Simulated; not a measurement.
# ZrRh3: stress in a strained cell

ZrRh3 is deformed so: equal xx and yy strain of -1 %. What stress and forces result, by LAPW, PAW and all-electron datasets made for the crystal?

Method: DFT PBEsol, scalar-relativistic.

## (1) The system as given

Symmetry: Pm-3m, No. 221, cubic system. The conventional cell has a = 3.920 Å, b = 3.920 Å, c = 3.920 Å, α = 90.00°, β = 90.00°, γ = 90.00°. Zr (site symmetry m-3m) has 12 Rh at 2.77 Å in its first shell of neighbours. Rh (site symmetry 4/mmm) is surrounded by 4 Zr at 2.77 Å and 8 Rh at 2.77 Å.

As a file:

```
Zr Rh
1.0
     3.92000    0.00000    0.00000
     0.00000    3.92000    0.00000
     0.00000    0.00000    3.92000
Zr Rh
1 3
Direct
  0.00000 0.00000 0.00000
  0.00000 0.50000 0.50000
  0.50000 0.00000 0.50000
  0.50000 0.50000 0.00000
```

Atoms are numbered in the order of the input: Zr1, Rh2, Rh3, Rh4.

## (2) After the deformation

Space group Pm-3m before, P4/mmm after.

## (3) LAPW, all electrons

Contents of input.yaml:

```yaml
crystal:
  lattice:
    - [3.8808, 0.0, 0.0]
    - [0.0, 3.8808, 0.0]
    - [0.0, 0.0, 3.92]
  atoms:
    - { symbol: Zr, position: [0.0, 0.0, 0.0] }
    - { symbol: Rh, position: [0.0, 0.5, 0.5] }
    - { symbol: Rh, position: [0.5, 0.0, 0.5] }
    - { symbol: Rh, position: [0.5, 0.5, 0.0] }
kpoints:
  mp_grid: { grid: [9, 9, 9] }
  band_path:
    path:
      - [0.0, 0.0, 0.0]
      - [0.0, 0.5, 0.0]
      - [0.5, 0.5, 0.0]
      - [0.0, 0.0, 0.0]
      - [0.0, 0.0, 0.5]
      - [0.0, 0.5, 0.5]
      - [0.5, 0.5, 0.5]
      - [0.0, 0.0, 0.5]
      - [0.0, 0.5, 0.0]
    npoints: 5
scf:
  occupations: { method: fermi_dirac, width: 0.08 }
hamiltonian:
  xc: pbesol
  pseudopotentials: { kind: all_electron, lapw: { basis_error: 0.0005 } }
output:
  forces: true
  stress: true
  eigenvalues: true
```

Run with:

```console
$ dft run input.yaml --threads 1 --pin off --max-ram 4096MiB --backend cpu --events-out ev --progress --plain --runs-dir out
```

What it wrote:

```text
LAPW: plane waves up to 8.634 Å⁻¹, error target 5.0e-4 eV per atom; small_component_spin mean_spin; Zr in spheres of 1.372 Å, 30 of its electrons in bands, Dirac shells []; Rh in spheres of 1.372 Å, 27 of its electrons in bands, Dirac shells []
Engine: dft
Pseudopotentials: kind: all_electron
Pseudopotential: Zr, LAPW, valence charge 30, Koelling and Harmon's equation, gaussian nucleus
Pseudopotential: Rh, LAPW, valence charge 27, Koelling and Harmon's equation, gaussian nucleus
Functional definition: PBEsol
  exchange = pbesol_x
  correlation = pbesol_c
Crystal: 4 atoms, lattice volume = 59.038 Å³
Basis set: ecut = 284.0320602062575 eV, 619 PW (Γ), exchange–correlation at level 2
Bands: 67, of which v1, the nominal top of the filled ones, is band 56 counted from 1 (55 counted from 0)
Symmetry: 16 space group operations
Space group: P4/mmm (ITA 123), of the structure as read, at distance tolerance 3.9e-5 Å
k-points: 75 of 729
Non-local potential: Zr, projectors of the file, none
Non-local potential: Rh, projectors of the file, none
Initial density: superposition of atomic densities (chi_scale 0.1, normalization cell, long waves kept (reshape's long-wave potential 0.00 eV rms))
Initial wavefunctions: plane waves of lowest kinetic energy (no species holds an atomic orbital)
Functional: x = pbesol(κ = 0.804, μ = 0.12345679012345678), c = pbesol(β = 0.046)
iter 1 solved again at ethr=2.48e-3 eV; its pass at ethr=1.00e-1 eV (dr2=2.75e0 eV) is discarded
SCF iter   1: F=—  HF=-488246.747598 eV  |F-HF|=—  |Δ(HF+E_count)|=         —  Δρ=5.33e-2  dr2=2.75e0  ethr=2.48e-3  ⟨swp⟩=2.0  Hψ=31315  notcnv=0
preconditioner: auto → Kerker (q_TF=auto, 3.031 Å⁻¹)  [metal: Δε(μ)=0.004 eV  Ē_g=12.169 eV  σ=0.080 eV  W_gap=0.01  n_scr=26 (ndim 8)  ℏωp=29.4 eV  f_vac=0.000  D(μ)=2.95/eV (n_scr^D=26)]
SCF iter   2: F=—  HF=-488246.637463 eV  |F-HF|=—  |Δ(HF+E_count)|=   1.10e-1  Δρ=5.24e-2  dr2=3.47e0  ethr=2.48e-3  ⟨swp⟩=3.0  Hψ=14519  notcnv=0
iter 3 solved again at ethr=8.31e-5 eV; its pass at ethr=2.48e-3 eV (dr2=9.23e-2 eV) is discarded
SCF iter   3: F=—  HF=-488244.328477 eV  |F-HF|=—  |Δ(HF+E_count)|=    2.31e0  Δρ=1.26e-2  dr2=9.22e-2  ethr=8.31e-5  ⟨swp⟩=2.0  Hψ=24135  notcnv=0
SCF iter   4: F=—  HF=-488244.276248 eV  |F-HF|=—  |Δ(HF+E_count)|=         —  Δρ=4.66e-3  dr2=2.33e-2  ethr=8.31e-5  ⟨swp⟩=2.0  Hψ=15047  notcnv=0
the basis was enlarged: its passes take 1.5 MiB over the memory plan, 1 of 1 planned eigensolver slots
SCF iter   5: F=—  HF=-488244.273510 eV  |F-HF|=—  |Δ(HF+E_count)|=   2.74e-3  Δρ=5.68e-3  dr2=3.80e-2  ethr=2.10e-5  ⟨swp⟩=2.0  Hψ=14769  notcnv=0
SCF iter   6: F=—  HF=-488244.264057 eV  |F-HF|=—  |Δ(HF+E_count)|=   9.45e-3  Δρ=2.87e-3  dr2=6.66e-3  ethr=2.10e-5  ⟨swp⟩=2.0  Hψ=13046  notcnv=0
SCF iter   7: F=—  HF=-488244.263417 eV  |F-HF|=—  |Δ(HF+E_count)|=   6.40e-4  Δρ=1.43e-3  dr2=1.67e-3  ethr=6.00e-6  ⟨swp⟩=2.0  Hψ=14761  notcnv=0
SCF iter   8: F=—  HF=-488244.263276 eV  |F-HF|=—  |Δ(HF+E_count)|=   1.41e-4  Δρ=4.70e-4  dr2=2.46e-4  ethr=1.50e-6  ⟨swp⟩=2.0  Hψ=14811  notcnv=0
SCF iter   9: F=—  HF=-488244.263212 eV  |F-HF|=—  |Δ(HF+E_count)|=   6.42e-5  Δρ=1.26e-4  dr2=1.46e-5  ethr=2.22e-7  ⟨swp⟩=2.0  Hψ=14811  notcnv=0
SCF iter  10: F=—  HF=-488244.263210 eV  |F-HF|=—  |Δ(HF+E_count)|=   2.27e-6  Δρ=5.60e-5  dr2=4.83e-6  ethr=1.32e-8  ⟨swp⟩=2.0  Hψ=14811  notcnv=0
SCF iter  11: F=—  HF=-488244.263209 eV  |F-HF|=—  |Δ(HF+E_count)|=   9.18e-7  Δρ=2.23e-5  dr2=8.39e-7  ethr=4.35e-9  ⟨swp⟩=2.0  Hψ=14811  notcnv=0
SCF iter  12: F=-488244.263209 eV  HF=-488244.263209 eV  |F-HF|=2.36e-8  |Δ(HF+E_count)|=   2.10e-7  Δρ=1.02e-5  dr2=6.19e-8  ethr=7.56e-10  ⟨swp⟩=2.0  Hψ=14811  notcnv=0
SCF 1 converged in 12 iterations: F = -488244.263209 eV  dr2 = 6.19e-8
NSCF: frozen V_eff on 41 k-points
SCF converged after 12 iterations
Free energy (F): -488244.263209 eV
Harris-Foulkes:  -488244.263209 eV  (|F-HF|=2.36e-8)
Internal energy: -488244.193900 eV  (E = F + TS)
E sigma→0 (E₀):  -488244.228554 eV
Entropy (-TS):   -0.069309 eV (-17.327 meV/atom)
Fermi energy:    23.062267 eV
--- Per-component energies (eV) ---
  E_band       = -12310.979550
  E_kinetic    = 507715.584050
  E_xc         = -14205.237074
  E_electrostatic = -981754.540876  (all electrons and nuclei)
  E_smearing   = -0.069309  (= −TS)
  E_closure    = 0.000000  (closes the sum)
  E_atoms      = -488209.168287  (free atoms, spherical and without spin; not in F)
  Σ components = -488244.263209   (vs F -488244.263209, Δ=0.00e0)
  Basis errors (estimates in eV, not in F): energy 9.5e-5 per atom: plane waves 7.7e-5 (3.9e-5 summed), levels above the bands 3.6e-64, relativity 1.9e-8, radial functions 1.8e-5, core shells 1.7e-7; eigenvalues (radial functions only) 4.5e-7; not estimated: angular momenta, meshes, grids; target (lapw.basis_error) 5.0e-4; muffin-tin radii Zr 1.372 Å, Rh 1.372 Å
--- Forces (eV/Å), atoms counted from 1 ---
  atom   1  Zr    -0.00000000    -0.00000000     0.00000000
  atom   2  Rh     0.00000000     0.00000000     0.00000000
  atom   3  Rh    -0.00000000    -0.00000000    -0.00000000
  atom   4  Rh     0.00000000    -0.00000000    -0.00000000
  max |Σ_I F_I| component: 1.03e-29 eV/Å
--- Stress (GPa, compression-positive) ---
        2.664941      -0.000000      -0.000000
       -0.000000       2.664941      -0.000000
       -0.000000      -0.000000       0.969792
  P = ⅓ Tr σ = 2.0999 GPa (20.999 kbar)
--- Band table (eV; the first three rows and the last of 75) ---
  k-point 0: bands = ["-374.5789", "-287.7079", "-287.7079", "-287.7072", "-273.3414", "-273.3338", "-273.3338", "-273.3275", "-273.3275", "-273.3210", "-273.3210", "-273.3210", "-273.3210", "-273.3152", "-273.3067", "-273.3067", "-273.2667", "-273.2604", "-273.2604", "-145.1402", "-145.1393", "-145.1349", "-145.1347", "-145.1347", "-55.1503", "-55.0693", "-55.0609", "-25.1282", "-23.2335", "-23.2335", "-23.2333", "-23.0072", "-23.0072", "-23.0005", "-22.8308", "-22.8259", "-22.8259", "-3.2357", "-3.2338", "-3.2338", "15.9524", "17.4183", "17.4261", "17.7223", "17.9686", "17.9686", "17.9795", "20.8317", "20.9316", "20.9316", "22.7346", "22.8428", "23.7112", "24.1720", "24.1720", "24.2488", "26.7966", "26.9630", "26.9962", "26.9962", "27.0049", "28.5380", "28.5380", "28.6212", "34.7184", "34.8827", "34.8827"]
  k-point 1: bands = ["-374.5789", "-287.7079", "-287.7079", "-287.7072", "-273.3414", "-273.3338", "-273.3338", "-273.3275", "-273.3275", "-273.3210", "-273.3210", "-273.3210", "-273.3210", "-273.3152", "-273.3067", "-273.3067", "-273.2667", "-273.2604", "-273.2604", "-145.1402", "-145.1393", "-145.1349", "-145.1347", "-145.1347", "-55.1480", "-55.0716", "-55.0609", "-25.1317", "-23.2266", "-23.2266", "-23.2192", "-23.0098", "-23.0098", "-23.0011", "-22.8413", "-22.8303", "-22.8303", "-3.2513", "-3.2366", "-3.2366", "16.1213", "17.5372", "17.5412", "17.8207", "18.0447", "18.0825", "18.0825", "20.7290", "21.0040", "21.0040", "22.6157", "22.8575", "23.5838", "23.7264", "23.7264", "24.2491", "25.8373", "26.7501", "26.7501", "26.8674", "27.2770", "28.5938", "29.0234", "29.0234", "34.3277", "35.1403", "35.1403"]
  k-point 2: bands = ["-374.5789", "-287.7079", "-287.7079", "-287.7072", "-273.3414", "-273.3338", "-273.3338", "-273.3275", "-273.3275", "-273.3210", "-273.3210", "-273.3210", "-273.3210", "-273.3152", "-273.3067", "-273.3067", "-273.2667", "-273.2604", "-273.2604", "-145.1402", "-145.1393", "-145.1349", "-145.1347", "-145.1347", "-55.1415", "-55.0781", "-55.0608", "-25.1406", "-23.2077", "-23.2077", "-23.1794", "-23.0178", "-23.0178", "-23.0028", "-22.8719", "-22.8414", "-22.8414", "-3.2905", "-3.2437", "-3.2437", "16.6029", "17.8309", "17.8882", "18.0983", "18.2343", "18.4188", "18.4188", "20.4456", "21.1972", "21.1972", "22.2911", "22.7901", "22.7901", "22.8651", "23.2381", "24.2500", "24.4259", "26.0987", "26.0987", "26.5381", "27.0717", "28.5301", "30.1720", "30.1720", "33.7345", "35.4609", "35.4609"]
  k-point 74: bands = ["-374.5789", "-287.7079", "-287.7079", "-287.7072", "-273.3414", "-273.3338", "-273.3338", "-273.3275", "-273.3275", "-273.3210", "-273.3210", "-273.3210", "-273.3210", "-273.3152", "-273.3067", "-273.3067", "-273.2667", "-273.2604", "-273.2604", "-145.1402", "-145.1393", "-145.1349", "-145.1347", "-145.1347", "-55.0993", "-55.0907", "-55.0891", "-25.1218", "-23.3195", "-23.2147", "-23.2141", "-23.2112", "-22.8791", "-22.8776", "-22.8628", "-22.8365", "-22.8210", "-3.2993", "-3.2949", "-3.2897", "17.7235", "17.7766", "17.7773", "18.1808", "20.2220", "20.2560", "20.3690", "20.8366", "20.9676", "21.0133", "21.2754", "21.3955", "23.2824", "23.3015", "23.3703", "23.7916", "24.5305", "25.0733", "25.0764", "26.3828", "26.4170", "26.9008", "27.9208", "27.9628", "33.7021", "33.7506", "33.9473"]
```

It took 3.1 min on 1 thread of Arm Neoverse V1, shared host; peak memory 0.94 GiB.

Result: pressure 2.10 GPa; no gap.

## (4) PAW with frozen cores

Contents of input.yaml:

```yaml
crystal:
  lattice:
    - [3.8808, 0.0, 0.0]
    - [0.0, 3.8808, 0.0]
    - [0.0, 0.0, 3.92]
  atoms:
    - { symbol: Zr, position: [0.0, 0.0, 0.0] }
    - { symbol: Rh, position: [0.0, 0.5, 0.5] }
    - { symbol: Rh, position: [0.5, 0.0, 0.5] }
    - { symbol: Rh, position: [0.5, 0.5, 0.0] }
kpoints:
  mp_grid: { grid: [9, 9, 9] }
scf:
  occupations: { method: fermi_dirac, width: 0.08 }
hamiltonian:
  xc: pbesol
  pseudopotentials: { kind: paw }
output:
  forces: true
  stress: true
  eigenvalues: true
  efg: { contact_densities: true }
```

Run with:

```console
$ dft run input.yaml --threads 1 --pin off --max-ram 4096MiB --backend cpu --events-out ev --progress --plain --runs-dir out
```

What it wrote:

```text
Zr, Rh: output.efg is read without spin–orbit coupling, which moves field gradients at and beside such atoms by some per cent and up to a factor of two; PAW files take it under magnetization.noncollinear and magnetization.spin_orbit
[... 1 set-up line as earlier in the session ...]
Pseudopotentials: kind: paw
Pseudopotential: Zr, paw, valence charge 12, recommended cutoff 420 eV (normal)
Pseudopotential: Rh, paw, valence charge 17, recommended cutoff 420 eV (normal)
[... 3 set-up lines as earlier in the session ...]
Crystal: 4 atoms, lattice volume = 59.038 Å³
Basis set: ecut = 420 eV, 1189 PW (Γ), exchange–correlation on 54×54×54 points (8 copies of the dense FFT grid, shifted against one another)
Bands: 38, of which v1, the nominal top of the filled ones, is band 32 counted from 1 (31 counted from 0)
[... 2 set-up lines as earlier in the session ...]
k-points: 75 of 729
Non-local potential: Zr, projectors of the file, l = 0: 3, l = 1: 2, l = 2: 2, l = 3: 2
Non-local potential: Rh, projectors of the file, l = 0: 3, l = 1: 2, l = 2: 2, l = 3: 1
PAW form: soft (Blöchl's): semilocal exchange-correlation on the pseudo side does not see the compensation charge
PAW frozen core: Zr, regenerated for the run's functional, and the local potential with it (the file was generated under x = pbe(κ = 0.804, μ = 0.2195149727645171), c = pbe(β = 0.06672455060314922))
PAW frozen core: Rh, regenerated for the run's functional, and the local potential with it (the file was generated under x = pbe(κ = 0.804, μ = 0.2195149727645171), c = pbe(β = 0.06672455060314922))
PAW one-centre angular grid: Zr, 590 points (default); XC on 64 Gauss nodes
PAW one-centre angular grid: Rh, 590 points (default); XC on 64 Gauss nodes
Initial density: superposition of atomic densities (neutral atoms: chi_scale 0, normalization atom), corrected by the library's trained network
Initial wavefunctions: pseudopotential atomic-orbital guess
[... 1 set-up line as earlier in the session ...]
SCF iter   1: F=—  HF=-23147.717006 eV  |F-HF|=—  |Δ(HF+E_count)|=         —  Δρ=1.43e-2  dr2=1.25e-1  ethr=1.77e-3  ⟨swp⟩=5.5  Hψ=9242  notcnv=0
preconditioner: auto → Kerker (q_TF=auto, 2.758 Å⁻¹)  [metal: Δε(μ)=0.014 eV  Ē_g=9.146 eV  σ=0.080 eV  W_gap=0.05  n_scr=18 (ndim 8)  ℏωp=29.4 eV  f_vac=0.000  D(μ)=3.23/eV (n_scr^D=26)]
SCF iter   2: F=—  HF=-23147.700381 eV  |F-HF|=—  |Δ(HF+E_count)|=   1.66e-2  Δρ=5.98e-3  dr2=2.26e-2  ethr=1.99e-4  ⟨swp⟩=1.3  Hψ=3478  notcnv=0  defer=7
SCF iter   3: F=—  HF=-23147.696319 eV  |F-HF|=—  |Δ(HF+E_count)|=   4.06e-3  Δρ=9.92e-4  dr2=4.05e-4  ethr=3.58e-5  ⟨swp⟩=2.0  Hψ=3488  notcnv=0  defer=7
SCF iter   4: F=—  HF=-23147.696273 eV  |F-HF|=—  |Δ(HF+E_count)|=   4.65e-5  Δρ=1.78e-4  dr2=2.75e-5  ethr=6.42e-7  ⟨swp⟩=2.3  Hψ=4834  notcnv=0  defer=7
SCF iter   5: F=—  HF=-23147.696265 eV  |F-HF|=—  |Δ(HF+E_count)|=   7.67e-6  Δρ=4.58e-5  dr2=7.40e-7  ethr=4.37e-8  ⟨swp⟩=1.7  Hψ=3398  notcnv=0  defer=7
SCF iter   6: F=-23147.696265 eV  HF=-23147.696265 eV  |F-HF|=1.82e-8  |Δ(HF+E_count)|=   1.32e-7  Δρ=9.07e-6  dr2=4.08e-8  ethr=1.59e-10  ⟨swp⟩=6.6  Hψ=11420  notcnv=0
SCF 1 converged in 6 iterations: F = -23147.696265 eV  dr2 = 4.08e-8
SCF converged after 6 iterations
Free energy (F): -23147.696265 eV
Harris-Foulkes:  -23147.696265 eV  (|F-HF|=1.82e-8)
Internal energy: -23147.626979 eV  (E = F + TS)
E sigma→0 (E₀):  -23147.661622 eV
Entropy (-TS):   -0.069286 eV (-17.321 meV/atom)
Fermi energy:    20.835670 eV
--- Per-component energies (eV) ---
  E_band       = -325.255715
  E_kinetic    = 2061.810387
  E_local      = -5535.313285  (includes V_loc(G=0)·N_el)
  E_nonlocal   = 1151.266824
  E_hartree    = 1962.367522
  E_xc         = -826.065034
  E_vxc        = -1029.226867  (∫ρ·V_xc dr)
  E_paw        = -13472.658258  (= ΣΔE_a)
  E_vpaw       = -898.518332  (= ΣTr[D̂ρ^β])
  E_aug_tail   = 0.002580  (compensation charges beyond the density's cutoff)
  E_ewald      = -8490.032035
  E_core_change = 0.994320  (= ΣΔE_core)
  E_smearing   = -0.069286  (= −TS)
  E_closure    = 0.000000  (closes the sum)
  Σ components = -23147.696265   (vs F -23147.696265, Δ=0.00e0)
--- Forces (eV/Å), atoms counted from 1 ---
  atom   1  Zr     0.00000000    -0.00000000    -0.00000000
  atom   2  Rh     0.00000000    -0.00000000    -0.00000000
  atom   3  Rh     0.00000000    -0.00000000    -0.00000000
  atom   4  Rh     0.00000000    -0.00000000    -0.00000000
  max |Σ_I F_I| component: 2.19e-28 eV/Å
--- Stress (GPa, compression-positive) ---
        2.662242      -0.000000      -0.000000
       -0.000000       2.662242      -0.000000
       -0.000000      -0.000000       0.965690
  P = ⅓ Tr σ = 2.0967 GPa (20.967 kbar)
--- PAW observables at the nuclei: V_zz in 10²¹ V/m², potentials from the cell's mean, atoms counted from 1 ---
  atom   1  Zr V_zz =    -0.084786   η = 0.0000   by run symmetry: allowed
            electrostatic potential = -5936.245100 V   contact ρ = 489732.221899 e/Å³
  atom   2  Rh V_zz =    -4.047327   η = 0.0429   by run symmetry: allowed
            electrostatic potential = -7028.685974 V   contact ρ = 788688.282855 e/Å³
  atom   3  Rh V_zz =    -4.047327   η = 0.0429   by run symmetry: allowed
            electrostatic potential = -7028.685974 V   contact ρ = 788688.282855 e/Å³
  atom   4  Rh V_zz =    -4.484181   η = 0.0000   by run symmetry: allowed
            electrostatic potential = -7028.678756 V   contact ρ = 788688.507704 e/Å³
--- Band table (eV; the first three rows and the last of 75) ---
  k-point 0: bands = ["-57.3771", "-57.2962", "-57.2878", "-27.3574", "-25.4652", "-25.4652", "-25.4650", "-25.2405", "-25.2405", "-25.2338", "-25.0623", "-25.0575", "-25.0575", "-5.4632", "-5.4613", "-5.4613", "13.7236", "15.1912", "15.1991", "15.4972", "15.7426", "15.7426", "15.7536", "18.6041", "18.7040", "18.7040", "20.5071", "20.6152", "21.4821", "21.9443", "21.9443", "22.0211", "24.5723", "24.7330", "24.7719", "24.7719", "24.7749", "26.3072"]
  k-point 1: bands = ["-57.3748", "-57.2985", "-57.2878", "-27.3610", "-25.4583", "-25.4583", "-25.4508", "-25.2430", "-25.2430", "-25.2344", "-25.0729", "-25.0619", "-25.0619", "-5.4790", "-5.4642", "-5.4642", "13.8927", "15.3103", "15.3142", "15.5956", "15.8189", "15.8566", "15.8566", "18.5016", "18.7764", "18.7764", "20.3884", "20.6301", "21.3550", "21.4995", "21.4995", "22.0214", "23.6117", "24.5237", "24.5237", "24.6377", "25.0490", "26.3633"]
  k-point 2: bands = ["-57.3683", "-57.3050", "-57.2877", "-27.3698", "-25.4394", "-25.4394", "-25.4111", "-25.2511", "-25.2511", "-25.2361", "-25.1035", "-25.0730", "-25.0730", "-5.5186", "-5.4714", "-5.4714", "14.3749", "15.6042", "15.6615", "15.8733", "16.0088", "16.1931", "16.1931", "18.2189", "18.9699", "18.9699", "20.0644", "20.5641", "20.5641", "20.6379", "21.0100", "22.0223", "22.2010", "23.8714", "23.8714", "24.3088", "24.8444", "26.3002"]
  k-point 74: bands = ["-57.3262", "-57.3176", "-57.3160", "-27.3508", "-25.5492", "-25.4476", "-25.4471", "-25.4442", "-25.1126", "-25.1111", "-25.0962", "-25.0667", "-25.0513", "-5.5271", "-5.5227", "-5.5175", "15.4973", "15.5505", "15.5512", "15.9544", "17.9948", "18.0288", "18.1418", "18.6097", "18.7404", "18.7860", "19.0474", "19.1676", "21.0551", "21.0742", "21.1455", "21.5632", "22.3050", "22.8468", "22.8499", "24.1538", "24.1879", "24.6725"]
```

Run time: 12 s. Hardware: 1 thread of Arm Neoverse V1, shared host; peak memory 0.46 GiB.

Result: pressure 2.10 GPa; no gap; Vzz Zr1 -0.08 (η = 0.00), Rh2 -4.05 (η = 0.04), Rh4 -4.48 (η = 0.00) (10²¹ V/m²).

(Continued in part 2 of 2.)
